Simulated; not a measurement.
# NaNb: from a guess to a relaxed structure, part 4 of 4

The task: take a trial cell of NaNb to zero force and stress.

DFT PBE, scalar-relativistic, plane waves, PAW.

## Step 6: Relaxing again on a mesh for the new cell

The input, input.yaml:

```yaml
crystal:
  lattice:
    - [0.0, 2.8634536417, 2.8634536417]
    - [2.8634536417, 0.0, 2.8634536417]
    - [2.8634536417, 2.8634536417, 0.0]
  atoms:
    - { symbol: Na, position: [0.0, 0.0, 0.0] }
    - { symbol: Nb, position: [0.5, 0.5, 0.5], spin: 1.46 }
basis:
  ecutwfc: 420
kpoints:
  mp_grid: { grid: [16, 16, 16] }
hamiltonian:
  xc: pbe
scf:
  occupations: { method: gaussian, width: 0.1 }
output:
  forces: true
  stress: true
  eigenvalues: true
  populations: true
  write_density: true
  write_potential: true
  elf: true
  volumetric_format: npy
magnetization:
  spin_polarized: true
relax:
  adjacent_minimum: "off"
  f_tol: 0.01
  max_steps: 80
  cell: { stress_tol: 0.05 }
```

The run is started by

```
dft run input.yaml --threads 1 --pin off --max-ram 2560MiB --backend cpu --events-out ev --progress --plain --runs-dir out
```

Log:

```text
Warning: RAYON_NUM_THREADS=1 ignored (pool sized by the plan → 1); use --threads N
Engine: dft, aarch64-unknown-linux-gnu
Pseudopotentials: kind: paw
Pseudopotential: Na, paw, valence charge 9, recommended cutoff 420 eV (normal), Na.paw
Pseudopotential: Nb, paw, valence charge 13, recommended cutoff 420 eV (normal), Nb.paw
Functional definition: PBE
  parameter kappa = 0.804
  parameter beta = 0.06672455060314922
  exchange = pbe_x(kappa = kappa, mu = beta*pi^2/3)
  correlation = pbe_c(beta = beta)
Crystal: 2 atoms, lattice volume = 46.957 Å³
Basis set: ecut = 420 eV, 941 PW (Γ), exchange–correlation on 60×60×60 points (8 copies of the dense FFT grid, shifted against one another)
Bands: 16, of which v1, the nominal top of the filled ones, is band 11 counted from 1 (10 counted from 0)
Symmetry: 48 space group operations
Space group: Fm-3m (ITA 225), of the structure as read, at distance tolerance 3.6e-5 Å
Magnetic group: BNS 225.116 (UNI 1618), of the structure as read, at distance tolerance 3.6e-5 Å
k-points: 145 of 4096
Non-local potential: Na, projectors of the file, l = 0: 3, l = 1: 2, l = 2: 1
Non-local potential: Nb, projectors of the file, l = 0: 3, l = 1: 2, l = 2: 2, l = 3: 1
PAW form: soft (Blöchl's): semilocal exchange-correlation on the pseudo side does not see the compensation charge
PAW one-centre angular grid: Na, 110 points (default); XC on 64 Gauss nodes
PAW one-centre angular grid: Nb, 590 points (default); XC on 64 Gauss nodes
Initial density: superposition of atomic densities (chi_scale 0.1, normalization cell)
Starting moments: Σ|m| = 1.46 μB on 1 of 2 sites
Initial wavefunctions: pseudopotential atomic-orbital guess
Functional: x = pbe(κ = 0.804, μ = 0.2195149727645171), c = pbe(β = 0.06672455060314922)
SCF iter   1: F=—  HF=-6034.364023 eV  |F-HF|=—  |Δ(HF+E_count)|=         —  Δρ=2.67e-2 (↑2.67e-2 ↓1.95e-2)  dr2=1.85e0  dr2_m=1.78e-2  M=1.349 μB ∫|m|=1.349 μB  β_m=0.30  ethr=3.10e-3  ⟨swp⟩=5.1  Hψ=21471  notcnv=0
Mixer restart at iter 1: flushing history
preconditioner: auto → Kerker (q_TF=auto, 2.404 Å⁻¹)  [metal: Δε(μ)=0.002 eV  Ē_g=3.882 eV  σ=0.100 eV  W_gap=0.01  n_scr=14 (ndim 8)  ℏωp=13.3 eV  f_vac=0.000  D(μ)=3.46/eV (n_scr^D=50)]
spin=Collinear: Kerker preconditioning applied to the charge; magnetization (m = ρ↑ − ρ↓) channel mixes plain (no charge-response kernel on spin).
SCF iter   2: F=—  HF=-6034.378338 eV  |F-HF|=—  |Δ(HF+E_count)|=   1.43e-2  Δρ=1.93e-2 (↑1.93e-2 ↓1.50e-2)  dr2=1.02e0  dr2_m=9.94e-3  M=1.325 μB ∫|m|=1.325 μB  β_m=0.65  ethr=3.10e-3  ⟨swp⟩=2.0  Hψ=8110  notcnv=0  defer=133
SCF iter   3: F=—  HF=-6034.202300 eV  |F-HF|=—  |Δ(HF+E_count)|=   1.76e-1  Δρ=4.69e-3 (↑4.69e-3 ↓3.31e-3)  dr2=1.75e-2  dr2_m=1.43e-3  M=1.290 μB ∫|m|=1.292 μB  β_m=0.82  ethr=3.10e-3  ⟨swp⟩=2.2  Hψ=8202  notcnv=0  defer=143
SCF iter   4: F=—  HF=-6034.250331 eV  |F-HF|=—  |Δ(HF+E_count)|=         —  Δρ=6.53e-3 (↑6.53e-3 ↓4.74e-3)  dr2=2.50e-3  dr2_m=1.31e-2  M=1.561 μB ∫|m|=1.562 μB  β_m=0.82  ethr=7.97e-5  ⟨swp⟩=2.1  Hψ=10523  notcnv=0  defer=120
Mixer restart at iter 4: flushing history
SCF iter   5: F=—  HF=-6034.256515 eV  |F-HF|=—  |Δ(HF+E_count)|=   6.18e-3  Δρ=5.09e-3 (↑5.09e-3 ↓3.40e-3)  dr2=2.03e-3  dr2_m=7.36e-3  M=1.715 μB ∫|m|=1.716 μB  β_m=0.39  ethr=1.14e-5  ⟨swp⟩=2.0  Hψ=7810  notcnv=0  defer=120
SCF iter   6: F=—  HF=-6034.260099 eV  |F-HF|=—  |Δ(HF+E_count)|=   3.58e-3  Δρ=2.19e-3 (↑2.19e-3 ↓1.26e-3)  dr2=6.05e-4  dr2_m=1.17e-3  M=1.862 μB ∫|m|=1.863 μB  β_m=0.85  ethr=9.22e-6  ⟨swp⟩=2.0  Hψ=8490  notcnv=0  defer=120
SCF iter   7: F=—  HF=-6034.260600 eV  |F-HF|=—  |Δ(HF+E_count)|=   5.01e-4  Δρ=4.77e-4 (↑4.77e-4 ↓3.70e-4)  dr2=1.44e-5  dr2_m=7.14e-5  M=1.907 μB ∫|m|=1.909 μB  β_m=0.93  ethr=2.75e-6  ⟨swp⟩=2.0  Hψ=7962  notcnv=0  defer=120
SCF iter   8: F=—  HF=-6034.260636 eV  |F-HF|=—  |Δ(HF+E_count)|=   3.54e-5  Δρ=1.97e-4 (↑1.97e-4 ↓1.53e-4)  dr2=2.94e-6  dr2_m=1.26e-5  M=1.927 μB ∫|m|=1.928 μB  β_m=0.96  ethr=6.53e-8  ⟨swp⟩=2.3  Hψ=8105  notcnv=0  defer=120
SCF iter   9: F=—  HF=-6034.260634 eV  |F-HF|=—  |Δ(HF+E_count)|=   2.01e-6  Δρ=4.38e-5 (↑4.38e-5 ↓2.41e-5)  dr2=3.65e-7  dr2_m=3.90e-7  M=1.921 μB ∫|m|=1.923 μB  β_m=0.98  ethr=1.33e-8  ⟨swp⟩=2.0  Hψ=7894  notcnv=0  defer=120
SCF iter  10: F=—  HF=-6034.260634 eV  |F-HF|=—  |Δ(HF+E_count)|=   1.21e-7  Δρ=7.72e-6 (↑7.72e-6 ↓6.33e-6)  dr2=5.18e-8  dr2_m=8.83e-9  M=1.922 μB ∫|m|=1.924 μB  β_m=0.86  ethr=1.66e-9  ⟨swp⟩=2.0  Hψ=7733  notcnv=0  defer=120
SCF iter  11: F=—  HF=-6034.260634 eV  |F-HF|=—  |Δ(HF+E_count)|=   1.96e-8  Δρ=6.48e-6 (↑6.48e-6 ↓3.17e-6)  dr2=1.45e-8  dr2_m=8.67e-9  M=1.922 μB ∫|m|=1.924 μB  β_m=0.93  ethr=2.36e-10  ⟨swp⟩=7.0  Hψ=25964  notcnv=0
SCF iter  12: F=-6034.260634 eV  HF=-6034.260634 eV  |F-HF|=9.82e-11  |Δ(HF+E_count)|=   1.11e-8  Δρ=1.04e-6 (↑1.02e-6 ↓1.04e-6)  dr2=6.14e-10  dr2_m=3.07e-10  M=1.922 μB ∫|m|=1.924 μB  ethr=6.61e-11  ⟨swp⟩=6.8  Hψ=21825  notcnv=0
SCF 1 converged in 12 iterations: F = -6034.260634 eV  dr2 = 6.14e-10
relax step   1: F+E_penalty+E_count = -6034.26063387 eV  Δ(F+E_penalty+E_count) = +0.000e0 eV  max|allowed force component| = 1.998e-28 eV/Å  Δτ_max = 0.0000 Å  P = +0.007 GPa  Ω = 46.957 Å³  (12 SCF iters, dr2 threshold 1.00e-7 eV, accepted)
Initial density: handed on by an earlier stage of this run
Starting moments: Σ|m| = 1.46 μB on 1 of 2 sites; this step starts from the density that it was given
Initial wavefunctions: pseudopotential atomic-orbital guess (no wavefunctions were taken with the density)
iter 1 solved again at ethr=2.78e-9 eV; its pass at ethr=3.10e-3 eV (dr2=6.11e-7 eV) is discarded
SCF iter   1: F=—  HF=-6034.260634 eV  |F-HF|=—  |Δ(HF+E_count)|=         —  Δρ=1.57e-6 (↑1.57e-6 ↓1.39e-6)  dr2=5.13e-10  dr2_m=7.88e-10  M=1.922 μB ∫|m|=1.924 μB  β_m=0.65  ethr=2.78e-9  ⟨swp⟩=3.5  Hψ=37922  notcnv=0
preconditioner: auto → none  [metal: Δε(μ)=0.020 eV  Ē_g=3.836 eV  σ=0.100 eV  W_gap=0.11  n_scr=0 (ndim 8)  ℏωp=13.3 eV  f_vac=0.000  D(μ)=2.50/eV (n_scr^D=26)]
SCF iter   2: F=—  HF=-6034.260634 eV  |F-HF|=—  |Δ(HF+E_count)|=  3.30e-10  Δρ=1.03e-6 (↑1.03e-6 ↓7.98e-7)  dr2=7.01e-11  dr2_m=3.15e-10  M=1.922 μB ∫|m|=1.924 μB  β_m=0.65  ethr=2.33e-12  ⟨swp⟩=2.0  Hψ=7584  notcnv=0
SCF iter   3: F=—  HF=-6034.260634 eV  |F-HF|=—  |Δ(HF+E_count)|=  6.37e-11  Δρ=3.60e-7 (↑3.60e-7 ↓2.68e-7)  dr2=9.36e-12  dr2_m=3.71e-11  M=1.922 μB ∫|m|=1.924 μB  β_m=0.70  ethr=1.00e-12  ⟨swp⟩=2.8  Hψ=7918  notcnv=0
SCF iter   4: F=-6034.260634 eV  HF=-6034.260634 eV  |F-HF|=0.00e0  |Δ(HF+E_count)|=  2.73e-11  Δρ=9.89e-8 (↑9.89e-8 ↓5.61e-8)  dr2=3.51e-12  dr2_m=2.19e-12  M=1.922 μB ∫|m|=1.924 μB  ethr=1.00e-12  ⟨swp⟩=3.8  Hψ=17971  notcnv=0
SCF 2 converged in 4 iterations: F = -6034.260634 eV  dr2 = 3.51e-12
relax step   2: F+E_penalty+E_count = -6034.26063388 eV  Δ(F+E_penalty+E_count) = -7.240e-10 eV  max|allowed force component| = 1.495e-28 eV/Å  Δτ_max = 0.0000 Å  P = +0.008 GPa  Ω = 46.957 Å³  stress off target by 7.53e-3 GPa  SCF on the basis re-selected at this cell (its energy is not comparable with the rows above)  (4 SCF iters)
basis re-selected at this cell: Δ(F+E_penalty+E_count) = -7.240e-10 eV, ΔP = +0.000 GPa vs the last step (what re-selecting the basis moved, of the pressure what is left beyond the Pulay correction that the steps carried, after the strain that the cell walked since its last selection, with what the two solves' SCF thresholds leave and, on support functions, any second-order correction that the steps lacked; it is no measure of the basis error at this ecutwfc). This SCF's stress stands 7.53e-3 GPa from its target on what of the cell is left free (relax.cell.stress_tol is 5.00e-2 GPa) and its largest allowed force component is 1.49e-28 eV/Å (relax.f_tol is 1.00e-2 eV/Å): within both
SCF converged after 4 iterations
Magnetization: 1.9222 μB (11.9611 up, 10.0389 down)
Absolute magnetization: 1.9240 μB (∫|ρ↑−ρ↓|, with the PAW one-centre terms)
Spin contamination: 0.0081 ħ² per cell (⟨S²⟩ above its minimum at these occupations)
Per-site moments (μB) at R_I (Å): [(0.0973926859959362, 1.18117462720125), (1.3230813500612753, 1.18117462720125)]
Free energy (F): -6034.260634 eV
Harris-Foulkes:  -6034.260634 eV  (|F-HF|=0.00e0)
Internal energy: -6034.248132 eV  (E = F + TS)
E sigma→0 (E₀):  -6034.254383 eV
Entropy (-TS):   -0.012501 eV (-6.251 meV/atom)
Fermi energy:    8.125651 eV
--- Per-component energies (eV) ---
  E_band       = -367.929358
  E_kinetic    = 510.039958
  E_local      = -2236.685465  (includes V_loc(G=0)·N_el)
  E_nonlocal   = 239.557877
  E_hartree    = 762.217331
  E_xc         = -210.517009
  E_vxc        = -257.677220  (∫ρ·V_xc dr)
  E_paw        = -3337.266830  (= ΣΔE_a)
  E_vpaw       = -147.599079  (= ΣTr[D̂ρ^β])
  E_aug_tail   = -0.000028  (compensation charges beyond the density's cutoff)
  E_ewald      = -1761.593967
  E_smearing   = -0.012501  (= −TS)
  E_closure    = -0.000000  (closes the sum)
  Σ components = -6034.260634   (vs F -6034.260634, Δ=0.00e0)
--- Forces (eV/Å), atoms counted from 1 ---
  atom   1  Na    -0.00000000     0.00000000     0.00000000
  atom   2  Nb     0.00000000    -0.00000000    -0.00000000
  max |Σ_I F_I| component: 2.90e-28 eV/Å
--- Stress (GPa, compression-positive) ---
        0.007529       0.000000      -0.000000
        0.000000       0.007529       0.000000
       -0.000000       0.000000       0.007529
  P = ⅓ Tr σ = 0.0075 GPa (0.075 kbar)
--- Band table (eV; the first three rows and the last of 290) ---
  k-point 0 ↑: bands = ["-47.4435", "-43.2945", "-23.5366", "-23.5366", "-23.5366", "-15.2401", "-15.2401", "-15.2401", "3.4647", "7.7050", "7.7050", "7.7050", "7.8851", "7.8851", "16.6634", "17.5510"]
  k-point 1 ↑: bands = ["-47.4433", "-43.2946", "-23.5381", "-23.5368", "-23.5368", "-15.2412", "-15.2406", "-15.2406", "3.5294", "7.6760", "7.7275", "7.7275", "7.8844", "7.8844", "16.6880", "17.2373"]
  k-point 2 ↑: bands = ["-47.4429", "-43.2947", "-23.5427", "-23.5373", "-23.5373", "-15.2442", "-15.2419", "-15.2419", "3.7204", "7.5981", "7.7491", "7.7491", "7.9282", "7.9282", "16.1452", "17.0694"]
  k-point 144 ↓: bands = ["-46.5477", "-43.2546", "-22.5504", "-22.5504", "-22.5319", "-15.2122", "-15.2046", "-15.2046", "7.7519", "7.7519", "7.9064", "9.2375", "10.1796", "11.1832", "11.9503", "11.9503"]
--- Relaxed structure (1 steps of the walk, 1 accepted, 1 SCFs on fresh bases) ---
  F+E_penalty+E_count = -6034.26063388 eV   max|allowed force component| = 1.495e-28 eV/Å   (the final SCF, on the basis selected at the relaxed cell)
  cell:  # Å, volume = 46.9570 Å³
    - [0.0, 2.8634536417, 2.8634536417]
    - [2.8634536417, 0.0, 2.8634536417]
    - [2.8634536417, 2.8634536417, 0.0]
  atoms:
    - { symbol: Na, position: [0.0, 0.0, 0.0] }
    - { symbol: Nb, position: [0.49999999999999994, 0.49999999999999994, 0.49999999999999994] }
--- Löwdin populations: 2 sites ---
  site symbol       q [e]    m [muB]
     0     Na      8.7681    -0.0209
     1     Nb     13.1090     1.9266
  spilling = 0.005586 (of n_electrons = 22.000000)
```

It took 25 s on 1 thread of Arm Neoverse V2, shared host; peak memory 0.47 GiB.

Step by step:

| step | energy from step 1 (eV/cell) | largest force component (eV/Å) | pressure (GPa) | volume (Å³) |
| --- | --- | --- | --- | --- |
| 1 | 0.0000 | 0.0000 | 0.01 | 46.96 |
| 2 | 0.0000 | 0.0000 | 0.01 | 46.96 |

Step 1 is the start. Step 2 repeats the geometry before it on a plane-wave basis chosen anew for that cell, so its energy need not be comparable with the rows above.

Lengths and angles in the start's conventional setting:

|  | before | after | change |
| --- | --- | --- | --- |
| a (Å) | 5.727 | 5.727 | 0.0 % |
| b (Å) | 5.727 | 5.727 | 0.0 % |
| c (Å) | 5.727 | 5.727 | 0.0 % |
| volume (Å³/atom) | 23.48 | 23.48 | 0.0 % |
| shortest distance (Å) | 2.863 | 2.863 | 0.0 % |
| space group (0.01 Å) | Fm-3m | Fm-3m | same |

Forces and stress were held to the start's 48 operations: a distortion of lower symmetry was not tested.

By site:

| atom | moment in the atom's sphere (μB) | Löwdin electrons |
| --- | --- | --- |
| Na1 | 0.10 | 8.77 |
| Nb2 | 1.32 | 13.11 |

Axes a, b and c in the maps are those of this run's conventional cell (a, b, c = 5.727, 5.727, 5.727 Å).

Density in a lattice plane of the grid's cell (edges 5.73 and 5.73 Å, at 0.000 of the third edge), which holds Na and Nb.

Values in e/Å³, 12 rows by 12 columns:
```
 6.15  1.44  0.11  0.13  0.44  2.67  4.47  2.67  0.44  0.13  0.11  1.44
 0.16  0.11  0.08  0.10  0.17  0.44  0.79  0.44  0.16  0.10  0.09  0.11
 0.15  0.13  0.10  0.09  0.10  0.13  0.15  0.13  0.10  0.09  0.10  0.13
 0.79  0.44  0.17  0.10  0.08  0.11  0.16  0.11  0.09  0.10  0.16  0.44
 4.47  2.67  0.44  0.13  0.11  1.44  6.15  1.44  0.11  0.13  0.44  2.67
 4.31  4.47  0.79  0.15  0.16  6.15 20.77  6.15  0.16  0.15  0.79  4.47
 4.47  2.67  0.44  0.13  0.11  1.44  6.15  1.44  0.11  0.13  0.44  2.67
 0.79  0.44  0.16  0.10  0.09  0.11  0.16  0.11  0.08  0.10  0.17  0.44
 0.15  0.13  0.10  0.09  0.10  0.13  0.15  0.13  0.10  0.09  0.10  0.13
 0.16  0.11  0.09  0.10  0.16  0.44  0.79  0.44  0.17  0.10  0.08  0.11
 6.15  1.44  0.11  0.13  0.44  2.67  4.47  2.67  0.44  0.13  0.11  1.44
20.77  6.15  0.16  0.15  0.79  4.47  4.31  4.47  0.79  0.15  0.16  6.15
```
Columns run along the first of these edges and rows up along the second, over one cell in 12 and 12 even steps from the bottom left corner. Atoms in the plane (fractional): Na at (0.00, 0.00), Na at (0.50, 0.50), Nb at (0.00, 0.50), Nb at (0.50, 0.00).

ELF in the same plane.

Ten even steps from ' ' (0.04) to '@' (0.79):
```
==**##--    ::::++%%@@##++##@@%%++::::    --****
####==    ..::::::++%%@@@@@@%%++::::::..    ==##
::..    ..----::..::++##%%##==::..::----..    ..
      ..--++++--::::::------::::::--++++--..    
::::::::==++++++==::::::::::::::==++++++==::::::
----::::::--++++--..          ..--++++--::::::--
%%##++::..::----..    ..::..    ..----::..::==##
@@@@%%++::::::..    ==######==    ..::::::++%%@@
++##@@%%++::::    --##**==****--    ::::++%%@@##
  ==@@@@**--::    ==##==..==##==    ::--**@@@@==
++##@@%%++::::    --****==**##--    ::::++%%@@##
@@@@%%++::::::..    ==######==    ..::::::++%%@@
%%##==::..::----..    ..::..    ..----::..::++##
----::::::--++++--..          ..--++++--::::::--
::::::::==++++++==::::::::::::::==++++++==::::::
      ..--++++--::::::------::::::--++++--..    
::..    ..----::..::==##%%##++::..::----..    ..
####==    ..::::::++%%@@@@@@%%++::::::..    ==##
==****--    ::::++%%@@##++##@@%%++::::    --##**
..==##==    ::--**@@@@==  ==@@@@**--::    ==##==
```
Columns run along the first of these edges and rows up along the second, over one cell in 24 and 20 even steps from the bottom left corner. Atoms in the plane (fractional): Na at (0.00, 0.00), Na at (0.50, 0.50), Nb at (0.00, 0.50), Nb at (0.50, 0.00).

Both are smooth fields of the valence electrons: close to the nuclei they are not physical.

Spin density (up less down) in a lattice plane of the grid's cell (edges 5.73 and 5.73 Å, at 0.000 of the third edge), which holds Na and Nb.

Values in e/Å³, 12 rows by 12 columns:
```
0.02 0.00 0.01 0.05 0.13 0.23 0.41 0.23 0.13 0.05 0.01 0.00
0.01 0.01 0.01 0.02 0.04 0.13 0.29 0.13 0.04 0.02 0.01 0.01
0.07 0.05 0.02 0.01 0.02 0.05 0.07 0.05 0.02 0.01 0.02 0.05
0.29 0.13 0.04 0.02 0.01 0.01 0.01 0.01 0.01 0.02 0.04 0.13
0.41 0.23 0.13 0.05 0.01 0.00 0.02 0.00 0.01 0.05 0.13 0.23
0.29 0.41 0.29 0.07 0.01 0.02 0.06 0.02 0.01 0.07 0.29 0.41
0.41 0.23 0.13 0.05 0.01 0.00 0.02 0.00 0.01 0.05 0.13 0.23
0.29 0.13 0.04 0.02 0.01 0.01 0.01 0.01 0.01 0.02 0.04 0.13
0.07 0.05 0.02 0.01 0.02 0.05 0.07 0.05 0.02 0.01 0.02 0.05
0.01 0.01 0.01 0.02 0.04 0.13 0.29 0.13 0.04 0.02 0.01 0.01
0.02 0.00 0.01 0.05 0.13 0.23 0.41 0.23 0.13 0.05 0.01 0.00
0.06 0.02 0.01 0.07 0.29 0.41 0.29 0.41 0.29 0.07 0.01 0.02
```
Columns run along the first of these edges and rows up along the second, over one cell in 12 and 12 even steps from the bottom left corner. Atoms in the plane (fractional): Na at (0.00, 0.00), Na at (0.50, 0.50), Nb at (0.00, 0.50), Nb at (0.50, 0.00).

Maxima of ELF outside the ion cores: 0.59 between the atoms, 2.3 Å from Na.

## Step 7: Changing settings: ecutrho_ratio 6

input.yaml, as its differences from that of step 6:

```diff
@@ -10,2 +10,3 @@
   ecutwfc: 420
+  ecutrho_ratio: 6
 kpoints:
@@ -18,9 +19,4 @@
   forces: true
+  eigenvalues: true
   stress: true
-  eigenvalues: true
-  populations: true
-  write_density: true
-  write_potential: true
-  elf: true
-  volumetric_format: npy
 magnetization:
```

The run is started by

```
dft run input.yaml --threads 1 --pin off --max-ram 2560MiB --backend cpu --events-out ev --progress --plain --runs-dir out
```

Log (excerpt; [...] marks lines left out):

```text
Warning: RAYON_NUM_THREADS=1 ignored (pool sized by the plan → 1); use --threads N
[...]
[... 4 set-up lines as earlier in the session ...]
[...]
Crystal: 2 atoms, lattice volume = 46.957 Å³
[...]
--- Relaxed structure (1 steps of the walk, 1 accepted, 1 SCFs on fresh bases) ---
  F+E_penalty+E_count = -6034.26063156 eV   max|allowed force component| = 1.920e-28 eV/Å   (the final SCF, on the basis selected at the relaxed cell)
  cell:  # Å, volume = 46.9570 Å³
    - [0.0, 2.8634536417, 2.8634536417]
    - [2.8634536417, 0.0, 2.8634536417]
    - [2.8634536417, 2.8634536417, 0.0]
  atoms:
    - { symbol: Na, position: [0.0, 0.0, 0.0] }
    - { symbol: Nb, position: [0.49999999999999994, 0.49999999999999994, 0.49999999999999994] }
```

It took 23 s on 1 thread of Arm Neoverse V2, shared host; peak memory 0.49 GiB.

| run | ending | energy change | pressure (GPa) | gap (eV) | abs. moment (μB) | force (eV/Å) | cycles | time |
| --- | --- | --- | --- | --- | --- | --- | --- | --- |
| step 6 | converged | 0 | 0.0 | 0.00 | 1.92 | 0.00 | - | 25 s |
| variant | converged | 0.0 meV/atom | 0.0 | 0.00 | 1.92 | 0.00 | - | 23 s |

Changing the numerical grids hardly moves the energy: 0.0 meV/atom.

## Step 8: What came out

What follows sums up all 4 parts. Changes of volume or cell count from the first structure of part 1.

| quantity | value |
| --- | --- |
| symmetry at the end (tolerance 0.05 Å) | space group Fm-3m (No. 225) |
| conventional cell | a = 5.727 Å, b = 5.727 Å, c = 5.727 Å, α = 90.00°, β = 90.00°, γ = 90.00° |
| volume | 23.48 Å³/atom |
| energy over the elements | +2.22 eV/atom |
| gap on the mesh | none (metal) |
| total moment | 1.92 μB/cell |

In words: The space group Fm-3m (No. 225) is kept, and the volume per atom grows by 48.5 % from the first guess. With a positive formation energy it can't be a ground state. No finished test with a distortion of lower symmetry is shown, so the end may be a saddle point. Other magnetic orders were not searched.
